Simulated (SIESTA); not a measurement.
## MnCo under changes of volume

One of the cells (11.618 Å³/atom); the others are scaled copies at fixed shape and fractional positions:

```xyz
2
Lattice="2.8536 0.0000 0.0000 0.0000 2.8536 0.0000 0.0000 0.0000 2.8536" Properties=species:S:1:pos:R:3 pbc="T T T"
Co    1.4268    1.4268    1.4268
Mn    0.0000    0.0000    0.0000
```

The cell comes from a database or a generator and needn't be the stable form of this composition.

| Quantity | Value |
| --- | --- |
| Program | SIESTA 5.4.2 |
| Functional | LDA |
| Potentials or basis | PseudoDojo 0.4 standard (LDA files) |
| Basis | DZP (energy shift 0.003 Ry; two zetas on semicore shells) |
| Grid cutoff | 800 Ry |
| Energy shift | 0.003 Ry |
| k mesh | 7 × 7 × 7 |
| Occupations | fermi-dirac, width 0.05 eV |
| Spin | collinear spin, ferromagnetic start |
| Starting moments | [2.0, 4.0] μB |

| volume (Å³/atom) | energy over the lowest point (meV/atom) | pressure (GPa) | moment (μB per cell) |
| --- | --- | --- | --- |
| 10.921 | 0.00 | -5.3 | 3.95 |
| 11.154 | 10.92 | -10.2 | 3.97 |
| 11.386 | 28.77 | -14.6 | 3.98 |
| 11.618 | 52.49 | -18.2 | 3.99 |
| 11.851 | 81.59 | -21.7 | 4.01 |
| 12.083 | ? | ? | ? |
| 12.316 | 152.19 | -26.9 | 4.04 |

Question: What does the run at 12.083 Å³/atom give?

Answer: Energy over the lowest point 114.90 meV/atom; pressure -24.3 GPa; moment 4.02 μB per cell.

Worked out: A Birch-Murnaghan fit of order 3 (a polynomial in V^(-2/3)) to the other rows has its minimum at 10.73 Å³/atom, just outside them, with B0 = V·E''(V) = 288 GPa and B' = 5.7. It gives 114.91 meV/atom at 12.083 Å³/atom, against the run's 114.90, and -dE/dV = -24.4 GPa, against -24.3. A straight line through the other rows of the moment, of slope 0.0627 μB per Å³/atom, gives 4.02 μB, against the run's 4.02.

Energies are extrapolated to zero smearing.

Caveats: short orbitals over semicore shells can move pressures by several GPa; the basis of atomic orbitals isn't converged, which shifts pressures, moduli and gaps.

Run times: 7 timed runs behind this (LDA single point; inputs of 2 atoms) took 2.3 to 2.8 min of wall time each (median 2.6 min), on one thread of Intel Xeon Platinum 8488C (Sapphire Rapids). Launch command of the longest: `siesta MnCo.fdf > MnCo.out 2>&1`. The hosts were shared with other jobs, which can slow a run.
